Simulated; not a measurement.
**Ca3GeN: a sublattice displacement scan**

This session takes Ca3GeN and sets out to map the energy as every N atom is pushed off its site.

Program: an electronic-structure code. Level of theory: DFT r2SCAN, scalar-relativistic, plane waves, PAW. These are calculated values, not measurements.

**1. Starting point**

It takes space group Pm-3m (No. 221, cubic). The conventional cell has a = 4.757 Å, b = 4.757 Å, c = 4.757 Å, α = 90.00°, β = 90.00°, γ = 90.00°. Ca (site symmetry 4/mmm) is surrounded by 2 N at 2.38 Å. Ge (site symmetry m-3m) has 12 Ca at 3.36 Å in its first shell of neighbours. N (site symmetry m-3m) is surrounded by 6 Ca at 2.38 Å.

As a file:

```
CELL_PARAMETERS angstrom
4.75730 0.00000 0.00000
0.00000 4.75730 0.00000
0.00000 0.00000 4.75730
ATOMIC_POSITIONS crystal
Ca 0.00000 0.50000 0.50000
Ca 0.50000 0.00000 0.50000
Ca 0.50000 0.50000 0.00000
Ge 0.00000 0.00000 0.00000
N 0.50000 0.50000 0.50000
```

The cell is taken as given, not relaxed at this level.

**2. The reference cell**

Reference values: F = -10157.0752 eV; pressure 1.37 GPa; largest force 0.000 eV/Å; gap on the mesh none (metal). It was computed beforehand with the settings of the runs below.

**3. Next: a sublattice displacement scan**

Every N atom is moved by x along the Cartesian unit vector (1.000, 0.000, 0.000); the cell and all other atoms stay fixed. Forces below are components along that vector, summed over the moved atoms.

**4. x = -0.500 Å**

The input, input.yaml:

```yaml
crystal:
  lattice:
    - [4.7573, 0.0, 0.0]
    - [0.0, 4.7573, 0.0]
    - [0.0, 0.0, 4.7573]
  atoms:
    - { symbol: Ca, position: [0.0, 0.5, 0.5] }
    - { symbol: Ca, position: [0.5, 0.0, 0.5] }
    - { symbol: Ca, position: [0.5, 0.5, 0.0] }
    - { symbol: Ge, position: [0.0, 0.0, 0.0] }
    - { symbol: "N", position: [0.3948983667, 0.5, 0.5] }
basis:
  ecutwfc: 500
kpoints:
  mp_grid: { grid: [10, 10, 10] }
hamiltonian:
  xc: r2scan
scf:
  occupations: { method: gaussian, width: 0.15 }
output:
  forces: true
  stress: true
  eigenvalues: true
```

Started as:

```bash
$ dft run input.yaml --threads 1 --pin off --max-ram 2560MiB --backend cpu --events-out ev --progress --plain --runs-dir out
```

The program printed:

```text
Warning: RAYON_NUM_THREADS=1 ignored (pool sized by the plan → 1); use --threads N
Engine: dft, aarch64-unknown-linux-gnu
Pseudopotentials: kind: paw
Pseudopotential: Ca, paw, valence charge 10, recommended cutoff 500 eV (meta_gga), Ca.paw
Pseudopotential: Ge, paw, valence charge 14, recommended cutoff 500 eV (meta_gga), Ge.paw
Pseudopotential: N, paw, valence charge 5, recommended cutoff 500 eV (meta_gga), N.paw
Functional definition: r2SCAN
  parameter k0 = 0.174
  parameter k1 = 0.065
  parameter a1 = 4.9479
  exchange = r2scan_x(k0 = k0, k1 = k1, a1 = a1)
  correlation = r2scan_c
Crystal: 5 atoms, lattice volume = 107.667 Å³
Basis set: ecut = 500 eV, 2777 PW (Γ), exchange–correlation on 144×144×144 points (64 copies of the dense FFT grid, shifted against one another)
Bands: 30, of which v1, the nominal top of the filled ones, is band 25 counted from 1 (24 counted from 0)
Symmetry: 8 space group operations
Space group: P4mm (ITA 99), of the structure as read, at distance tolerance 4.8e-5 Å
k-points: 126 of 1000 (time reversal used)
Non-local potential: Ca, projectors of the file, l = 0: 3, l = 1: 2, l = 2: 2
Non-local potential: Ge, projectors of the file, l = 0: 2, l = 1: 2, l = 2: 3, l = 3: 1
Non-local potential: N, projectors of the file, l = 0: 2, l = 1: 2, l = 2: 1
PAW form: soft (Blöchl's): semilocal exchange-correlation on the pseudo side does not see the compensation charge
PAW frozen core: Ca, regenerated for the run's functional (the file was generated under x = pbe(κ = 0.804, μ = 0.2195149727645171), c = pbe(β = 0.06672455060314922))
PAW frozen core: Ge, regenerated for the run's functional (the file was generated under x = pbe(κ = 0.804, μ = 0.2195149727645171), c = pbe(β = 0.06672455060314922))
PAW frozen core: N, regenerated for the run's functional (the file was generated under x = pbe(κ = 0.804, μ = 0.2195149727645171), c = pbe(β = 0.06672455060314922))
PAW one-centre angular grid: Ca, 302 points (default); XC on 160 Gauss nodes
PAW one-centre angular grid: Ge, 590 points (default); XC on 160 Gauss nodes
PAW one-centre angular grid: N, 302 points (default); XC on 160 Gauss nodes
Initial density: superposition of atomic densities (neutral atoms: chi_scale 0, normalization atom), corrected by the library's trained network
Initial wavefunctions: pseudopotential atomic-orbital guess
Functional: x = r2scan, c = r2scan; τ floored in thin density (d = 2e-4 eV/Å³)
SCF iter   1: F=—  HF=-10155.749383 eV  |F-HF|=—  |Δ(HF+E_count)|=         —  Δρ=9.03e-3  dr2=1.28e-1  dr2_τ=1.37e-1  ethr=1.77e-3  ⟨swp⟩=8.7  Hψ=17911  notcnv=0
preconditioner: auto → Kerker (q_TF=auto, 2.393 Å⁻¹)  [metal: Δε(μ)=0.003 eV  Ē_g=7.010 eV  σ=0.150 eV  W_gap=0.01  n_scr=26 (ndim 8)  ℏωp=13.9 eV  f_vac=0.000  D(μ)=3.60/eV (n_scr^D=26)]
SCF iter   2: F=—  HF=-10155.947589 eV  |F-HF|=—  |Δ(HF+E_count)|=   1.98e-1  Δρ=4.41e-3  dr2=2.94e-2  dr2_τ=1.72e-3  ethr=2.60e-4  ⟨swp⟩=3.0  Hψ=8233  notcnv=0  defer=128
SCF iter   3: F=—  HF=-10155.942990 eV  |F-HF|=—  |Δ(HF+E_count)|=   4.60e-3  Δρ=1.89e-3  dr2=6.16e-3  dr2_τ=1.52e-4  ethr=6.00e-5  ⟨swp⟩=2.0  Hψ=4329  notcnv=0  defer=128
SCF iter   4: F=—  HF=-10155.942331 eV  |F-HF|=—  |Δ(HF+E_count)|=   6.58e-4  Δρ=7.67e-4  dr2=9.09e-4  dr2_τ=7.96e-5  ethr=1.26e-5  ⟨swp⟩=2.0  Hψ=6380  notcnv=0  defer=128
SCF iter   5: F=—  HF=-10155.942138 eV  |F-HF|=—  |Δ(HF+E_count)|=   1.93e-4  Δρ=3.38e-4  dr2=1.56e-4  dr2_τ=1.33e-5  ethr=1.85e-6  ⟨swp⟩=2.0  Hψ=6314  notcnv=0  defer=128
SCF iter   6: F=—  HF=-10155.942153 eV  |F-HF|=—  |Δ(HF+E_count)|=   1.49e-5  Δρ=8.56e-5  dr2=1.48e-5  dr2_τ=3.17e-7  ethr=3.17e-7  ⟨swp⟩=2.0  Hψ=4426  notcnv=0  defer=128
SCF iter   7: F=—  HF=-10155.942154 eV  |F-HF|=—  |Δ(HF+E_count)|=   1.23e-6  Δρ=2.15e-5  dr2=1.24e-6  dr2_τ=2.86e-8  ethr=3.02e-8  ⟨swp⟩=2.1  Hψ=4695  notcnv=0  defer=127
SCF iter   8: F=—  HF=-10155.942154 eV  |F-HF|=—  |Δ(HF+E_count)|=   1.81e-7  Δρ=8.05e-6  dr2=1.08e-7  dr2_τ=3.96e-9  ethr=2.53e-9  ⟨swp⟩=2.0  Hψ=4494  notcnv=0  defer=127
SCF iter   9: F=-10155.942154 eV  HF=-10155.942154 eV  |F-HF|=8.09e-10  |Δ(HF+E_count)|=   4.31e-8  Δρ=2.47e-6  dr2=8.00e-9  dr2_τ=7.04e-10  ethr=2.04e-10  ⟨swp⟩=9.4  Hψ=16041  notcnv=0
SCF 1 converged in 9 iterations: F = -10155.942154 eV  dr2 = 8.00e-9
SCF converged after 9 iterations
Free energy (F): -10155.942154 eV
Harris-Foulkes:  -10155.942154 eV  (|F-HF|=8.09e-10)
Internal energy: -10155.902018 eV  (E = F + TS)
E sigma→0 (E₀):  -10155.922086 eV
Entropy (-TS):   -0.040136 eV (-8.027 meV/atom)
Fermi energy:    7.662297 eV
--- Per-component energies (eV) ---
  E_band       = -550.782380
  E_kinetic    = 1083.588421
  E_local      = -4721.553208  (includes V_loc(G=0)·N_el)
  E_nonlocal   = 654.720077
  E_hartree    = 1826.938513
  E_xc         = -541.318111
  E_vxc        = -737.625640  (∫ρ·V_xc dr)
  E_paw        = -4753.686929  (= ΣΔE_a)
  E_vpaw       = -527.676041  (= ΣTr[D̂ρ^β])
  E_aug_tail   = 0.000025  (compensation charges beyond the density's cutoff)
  E_vtau       = 43.885891  (kinetic-family band-sum trace: ∫τ·v_τ [+ j·A + Jᵃ·Aᵃ] dr)
  E_ewald      = -3702.813482
  E_core_change = -1.777326  (= ΣΔE_core)
  E_smearing   = -0.040136  (= −TS)
  E_closure    = 0.000000  (closes the sum)
  Σ components = -10155.942154   (vs F -10155.942154, Δ=0.00e0)
--- Forces (eV/Å), atoms counted from 1 ---
  atom   1  Ca    -4.70843006     0.00000000     0.00000000
  atom   2  Ca    -0.55035035    -0.00000000     0.00000000
  atom   3  Ca    -0.55035035     0.00000000     0.00000000
  atom   4  Ge    -0.33034495     0.00000000     0.00000000
  atom   5  N      6.13945557    -0.00000000     0.00000000
  max |Σ_I F_I| component: 2.01e-5 eV/Å
--- Stress (GPa, compression-positive) ---
       14.266422      -0.000000       0.000000
       -0.000000      -0.103197       0.000000
        0.000000       0.000000      -0.103197
  P = ⅓ Tr σ = 4.6867 GPa (46.867 kbar)
--- Band table (eV; the first three rows and the last of 126) ---
  k-point 0: bands = ["-34.0664", "-33.9996", "-32.9193", "-15.9873", "-15.9859", "-15.9859", "-15.9848", "-15.9822", "-14.3826", "-14.3823", "-14.3823", "-14.2210", "-14.0418", "-14.0418", "-13.5124", "-13.1793", "-13.1793", "-4.9568", "-0.1046", "6.3171", "6.3171", "7.0952", "8.4282", "8.4282", "8.4527", "9.0194", "9.2059", "10.1009", "10.8137", "10.9769"]
  k-point 1: bands = ["-34.0647", "-34.0012", "-32.9193", "-15.9874", "-15.9861", "-15.9859", "-15.9848", "-15.9823", "-14.3854", "-14.3759", "-14.3705", "-14.2229", "-14.0522", "-14.0484", "-13.5135", "-13.1836", "-13.1790", "-4.9268", "-0.0712", "6.2187", "6.3143", "7.1062", "7.8702", "8.3269", "8.4195", "9.1222", "9.5669", "10.1858", "10.8299", "11.0969"]
  k-point 2: bands = ["-34.0597", "-34.0057", "-32.9195", "-15.9878", "-15.9867", "-15.9859", "-15.9847", "-15.9824", "-14.3779", "-14.3577", "-14.3517", "-14.2288", "-14.0809", "-14.0670", "-13.5164", "-13.1946", "-13.1783", "-4.8471", "0.0196", "5.9897", "6.3075", "7.0085", "7.2121", "8.1075", "8.2723", "9.3347", "10.0177", "10.3711", "11.0297", "11.4268"]
  k-point 125: bands = ["-34.0307", "-34.0307", "-32.9201", "-15.9874", "-15.9861", "-15.9861", "-15.9835", "-15.9808", "-14.6172", "-14.4761", "-14.3021", "-14.3021", "-14.1231", "-13.8965", "-13.4233", "-13.1852", "-13.1852", "-3.9541", "0.5455", "5.0959", "5.0959", "5.6474", "6.7757", "6.9331", "6.9331", "10.4950", "10.9576", "10.9576", "12.1509", "12.1509"]
```

Wall time 89 s (1 thread of Arm Neoverse V2, shared host); peak memory 0.74 GiB.

**5. Point x = 0.375 Å**

Changes to input.yaml since step 4:

```diff
@@ -10,3 +10,3 @@
     - { symbol: Ge, position: [0.0, 0.0, 0.0] }
-    - { symbol: "N", position: [0.3948983667, 0.5, 0.5] }
+    - { symbol: "N", position: [0.578826225, 0.5, 0.5] }
 basis:
```

Started as:

```bash
$ dft run input.yaml --threads 1 --pin off --max-ram 2560MiB --backend cpu --events-out ev --progress --plain --runs-dir out
```

The program printed:

```text
Warning: RAYON_NUM_THREADS=1 ignored (pool sized by the plan → 1); use --threads N
[... 11 set-up lines as earlier in the session ...]
Crystal: 5 atoms, lattice volume = 107.667 Å³
Basis set: ecut = 500 eV, 2777 PW (Γ), exchange–correlation on 144×144×144 points (64 copies of the dense FFT grid, shifted against one another)
Bands: 30, of which v1, the nominal top of the filled ones, is band 25 counted from 1 (24 counted from 0)
[... 2 set-up lines as earlier in the session ...]
k-points: 126 of 1000 (time reversal used)
[... 13 set-up lines as earlier in the session ...]
SCF iter   1: F=—  HF=-10156.344087 eV  |F-HF|=—  |Δ(HF+E_count)|=         —  Δρ=8.06e-3  dr2=9.99e-2  dr2_τ=1.11e-1  ethr=1.77e-3  ⟨swp⟩=8.5  Hψ=17599  notcnv=0
preconditioner: auto → Kerker (q_TF=auto, 2.393 Å⁻¹)  [metal: Δε(μ)=0.004 eV  Ē_g=7.020 eV  σ=0.150 eV  W_gap=0.01  n_scr=26 (ndim 8)  ℏωp=13.9 eV  f_vac=0.000  D(μ)=3.62/eV (n_scr^D=26)]
SCF iter   2: F=—  HF=-10156.541370 eV  |F-HF|=—  |Δ(HF+E_count)|=   1.97e-1  Δρ=4.26e-3  dr2=2.87e-2  dr2_τ=9.86e-4  ethr=2.04e-4  ⟨swp⟩=2.0  Hψ=8061  notcnv=0  defer=129
SCF iter   3: F=—  HF=-10156.536576 eV  |F-HF|=—  |Δ(HF+E_count)|=   4.79e-3  Δρ=1.75e-3  dr2=5.38e-3  dr2_τ=1.29e-4  ethr=5.85e-5  ⟨swp⟩=2.0  Hψ=4385  notcnv=0  defer=129
SCF iter   4: F=—  HF=-10156.536056 eV  |F-HF|=—  |Δ(HF+E_count)|=   5.20e-4  Δρ=8.33e-4  dr2=1.02e-3  dr2_τ=1.32e-4  ethr=1.10e-5  ⟨swp⟩=2.0  Hψ=6377  notcnv=0  defer=129
SCF iter   5: F=—  HF=-10156.535845 eV  |F-HF|=—  |Δ(HF+E_count)|=   2.11e-4  Δρ=3.27e-4  dr2=1.35e-4  dr2_τ=1.21e-5  ethr=2.08e-6  ⟨swp⟩=2.0  Hψ=6343  notcnv=0  defer=129
SCF iter   6: F=—  HF=-10156.535867 eV  |F-HF|=—  |Δ(HF+E_count)|=   2.26e-5  Δρ=8.37e-5  dr2=1.19e-5  dr2_τ=3.48e-7  ethr=2.75e-7  ⟨swp⟩=2.0  Hψ=4340  notcnv=0  defer=129
SCF iter   7: F=—  HF=-10156.535870 eV  |F-HF|=—  |Δ(HF+E_count)|=   2.56e-6  Δρ=3.38e-5  dr2=2.63e-6  dr2_τ=1.09e-7  ethr=2.42e-8  ⟨swp⟩=2.0  Hψ=4828  notcnv=0  defer=128
SCF iter   8: F=—  HF=-10156.535870 eV  |F-HF|=—  |Δ(HF+E_count)|=   4.45e-8  Δρ=1.69e-5  dr2=4.29e-7  dr2_τ=3.42e-8  ethr=5.36e-9  ⟨swp⟩=2.0  Hψ=4607  notcnv=0  defer=128
SCF iter   9: F=-10156.535870 eV  HF=-10156.535870 eV  |F-HF|=2.01e-8  |Δ(HF+E_count)|=   5.42e-9  Δρ=5.68e-6  dr2=5.04e-8  dr2_τ=8.96e-10  ethr=2.04e-10  ⟨swp⟩=9.4  Hψ=15342  notcnv=0
SCF 1 converged in 9 iterations: F = -10156.535870 eV  dr2 = 5.04e-8
SCF converged after 9 iterations
Free energy (F): -10156.535870 eV
Harris-Foulkes:  -10156.535870 eV  (|F-HF|=2.01e-8)
Internal energy: -10156.495557 eV  (E = F + TS)
E sigma→0 (E₀):  -10156.515713 eV
Entropy (-TS):   -0.040313 eV (-8.063 meV/atom)
Fermi energy:    7.637174 eV
--- Per-component energies (eV) ---
  E_band       = -551.237753
  E_kinetic    = 1081.495137
  E_local      = -4703.794702  (includes V_loc(G=0)·N_el)
  E_nonlocal   = 654.141359
  E_hartree    = 1818.775121
  E_xc         = -540.979643
  E_vxc        = -736.993254  (∫ρ·V_xc dr)
  E_paw        = -4753.462273  (= ΣΔE_a)
  E_vpaw       = -527.417309  (= ΣTr[D̂ρ^β])
  E_aug_tail   = 0.000026  (compensation charges beyond the density's cutoff)
  E_vtau       = 43.782897  (kinetic-family band-sum trace: ∫τ·v_τ [+ j·A + Jᵃ·Aᵃ] dr)
  E_ewald      = -3710.893256
  E_core_change = -1.777326  (= ΣΔE_core)
  E_smearing   = -0.040313  (= −TS)
  E_closure    = 0.000000  (closes the sum)
  Σ components = -10156.535870   (vs F -10156.535870, Δ=0.00e0)
--- Forces (eV/Å), atoms counted from 1 ---
  atom   1  Ca     2.47188333    -0.00000000     0.00000000
  atom   2  Ca     0.41351668     0.00000000     0.00000000
  atom   3  Ca     0.41351668    -0.00000000     0.00000000
  atom   4  Ge     0.24274282    -0.00000000     0.00000000
  atom   5  N     -3.54168084     0.00000000     0.00000000
  max |Σ_I F_I| component: 2.13e-5 eV/Å
--- Stress (GPa, compression-positive) ---
        8.277121      -0.000000       0.000000
       -0.000000       0.376935       0.000000
        0.000000       0.000000       0.376935
  P = ⅓ Tr σ = 3.0103 GPa (30.103 kbar)
--- Band table (eV; the first three rows and the last of 126) ---
  k-point 0: bands = ["-33.9463", "-33.8775", "-33.2611", "-15.9923", "-15.9911", "-15.9911", "-15.9897", "-15.9876", "-14.2836", "-14.2732", "-14.2732", "-14.1189", "-13.9323", "-13.9323", "-13.5326", "-13.5025", "-13.5025", "-5.1457", "-0.1187", "6.5563", "6.5563", "6.9794", "8.4905", "8.4905", "8.5394", "9.0478", "9.1483", "10.1316", "10.7091", "10.7091"]
  k-point 1: bands = ["-33.9445", "-33.8790", "-33.2613", "-15.9924", "-15.9913", "-15.9911", "-15.9896", "-15.9877", "-14.2815", "-14.2666", "-14.2657", "-14.1208", "-13.9408", "-13.9391", "-13.5374", "-13.5063", "-13.5023", "-5.1123", "-0.0849", "6.4263", "6.5522", "6.9892", "7.9123", "8.3714", "8.4755", "9.1406", "9.5353", "10.2130", "10.7013", "10.8613"]
  k-point 2: bands = ["-33.9393", "-33.8836", "-33.2616", "-15.9929", "-15.9918", "-15.9910", "-15.9896", "-15.9878", "-14.2715", "-14.2479", "-14.2478", "-14.1267", "-13.9651", "-13.9583", "-13.5487", "-13.5170", "-13.5016", "-5.0236", "0.0070", "6.1314", "6.5422", "6.9572", "7.1733", "8.1219", "8.2620", "9.3537", "9.9921", "10.3769", "11.0143", "11.2776"]
  k-point 125: bands = ["-33.9089", "-33.9089", "-33.2633", "-15.9925", "-15.9913", "-15.9913", "-15.9883", "-15.9862", "-14.5186", "-14.3635", "-14.2191", "-14.2191", "-14.0087", "-13.7602", "-13.5125", "-13.5125", "-13.4418", "-4.0644", "0.5349", "5.1532", "5.1532", "5.4551", "6.7988", "6.8899", "6.8899", "10.6544", "10.9416", "10.9416", "12.1830", "12.1830"]
```

It took 87 s on 1 thread of Arm Neoverse V2, shared host; peak memory 0.74 GiB.

**6. At x = -0.250 Å**

Changes to input.yaml since step 5:

```diff
@@ -10,3 +10,3 @@
     - { symbol: Ge, position: [0.0, 0.0, 0.0] }
-    - { symbol: "N", position: [0.578826225, 0.5, 0.5] }
+    - { symbol: "N", position: [0.4474491834, 0.5, 0.5] }
 basis:
```

Started as:

```bash
$ dft run input.yaml --threads 1 --pin off --max-ram 2560MiB --backend cpu --events-out ev --progress --plain --runs-dir out
```

The program printed:

```text
[... 41 lines left out ...]
SCF 1 converged in 9 iterations: F = -10156.866084 eV  dr2 = 2.42e-8
SCF converged after 9 iterations
Free energy (F): -10156.866084 eV
Harris-Foulkes:  -10156.866084 eV  (|F-HF|=6.73e-10)
Internal energy: -10156.825168 eV  (E = F + TS)
E sigma→0 (E₀):  -10156.845626 eV
Entropy (-TS):   -0.040916 eV (-8.183 meV/atom)
Fermi energy:    7.616546 eV
--- Per-component energies (eV) ---
  E_band       = -551.632342
  E_kinetic    = 1080.161706
  E_local      = -4691.979835  (includes V_loc(G=0)·N_el)
  E_nonlocal   = 653.795429
  E_hartree    = 1813.261666
  E_xc         = -540.750204
  E_vxc        = -736.568371  (∫ρ·V_xc dr)
  E_paw        = -4753.335252  (= ΣΔE_a)
  E_vpaw       = -527.278096  (= ΣTr[D̂ρ^β])
  E_aug_tail   = 0.000028  (compensation charges beyond the density's cutoff)
  E_vtau       = 43.715701  (kinetic-family band-sum trace: ∫τ·v_τ [+ j·A + Jᵃ·Aᵃ] dr)
  E_ewald      = -3716.201379
  E_core_change = -1.777326  (= ΣΔE_core)
  E_smearing   = -0.040916  (= −TS)
  E_closure    = -0.000000  (closes the sum)
  Σ components = -10156.866084   (vs F -10156.866084, Δ=0.00e0)
--- Forces (eV/Å), atoms counted from 1 ---
  atom   1  Ca    -1.16838200     0.00000000     0.00000000
  atom   2  Ca    -0.27122643    -0.00000000     0.00000000
  atom   3  Ca    -0.27122643     0.00000000     0.00000000
  atom   4  Ge    -0.15660904     0.00000000     0.00000000
  atom   5  N      1.86753277    -0.00000000     0.00000000
  max |Σ_I F_I| component: 8.89e-5 eV/Å
--- Stress (GPa, compression-positive) ---
        4.328092      -0.000000       0.000000
       -0.000000       0.860132       0.000000
        0.000000       0.000000       0.860132
  P = ⅓ Tr σ = 2.0161 GPa (20.161 kbar)
--- Band table (eV; the first three rows and the last of 126) ---
  k-point 0: bands = ["-33.8607", "-33.7877", "-33.5217", "-15.9905", "-15.9896", "-15.9896", "-15.9878", "-15.9864", "-14.2213", "-14.2027", "-14.2027", "-14.0448", "-13.9068", "-13.9068", "-13.6793", "-13.6793", "-13.6046", "-5.2502", "-0.1258", "6.7339", "6.7339", "6.9180", "8.5737", "8.5737", "8.6168", "9.0615", "9.1030", "10.1482", "10.4434", "10.4434"]
  k-point 1: bands = ["-33.8587", "-33.7893", "-33.5219", "-15.9907", "-15.9898", "-15.9896", "-15.9877", "-15.9864", "-14.2171", "-14.1963", "-14.1958", "-14.0466", "-13.9125", "-13.9091", "-13.6942", "-13.6804", "-13.6062", "-5.2138", "-0.0917", "6.5768", "6.7286", "6.9236", "7.9717", "8.4313", "8.5085", "9.1450", "9.5164", "10.2210", "10.5642", "10.6344"]
  k-point 2: bands = ["-33.8531", "-33.7940", "-33.5226", "-15.9911", "-15.9903", "-15.9896", "-15.9877", "-15.9865", "-14.2038", "-14.1787", "-14.1759", "-14.0525", "-13.9294", "-13.9165", "-13.7318", "-13.6830", "-13.6123", "-5.1173", "0.0011", "6.2251", "6.7160", "6.9036", "7.1990", "8.1468", "8.2321", "9.3622", "9.9753", "10.3582", "11.0061", "11.1346"]
  k-point 125: bands = ["-33.8195", "-33.8195", "-33.5273", "-15.9907", "-15.9898", "-15.9898", "-15.9864", "-15.9850", "-14.4635", "-14.2803", "-14.1838", "-14.1838", "-13.9240", "-13.7317", "-13.7317", "-13.6602", "-13.5063", "-4.1012", "0.5307", "5.1794", "5.1794", "5.3112", "6.8183", "6.8590", "6.8590", "10.7723", "10.9071", "10.9071", "12.2114", "12.2114"]
```

It took 90 s on 1 thread of Arm Neoverse V2, shared host; peak memory 0.73 GiB.

(Part 1 of 2 ends here.)
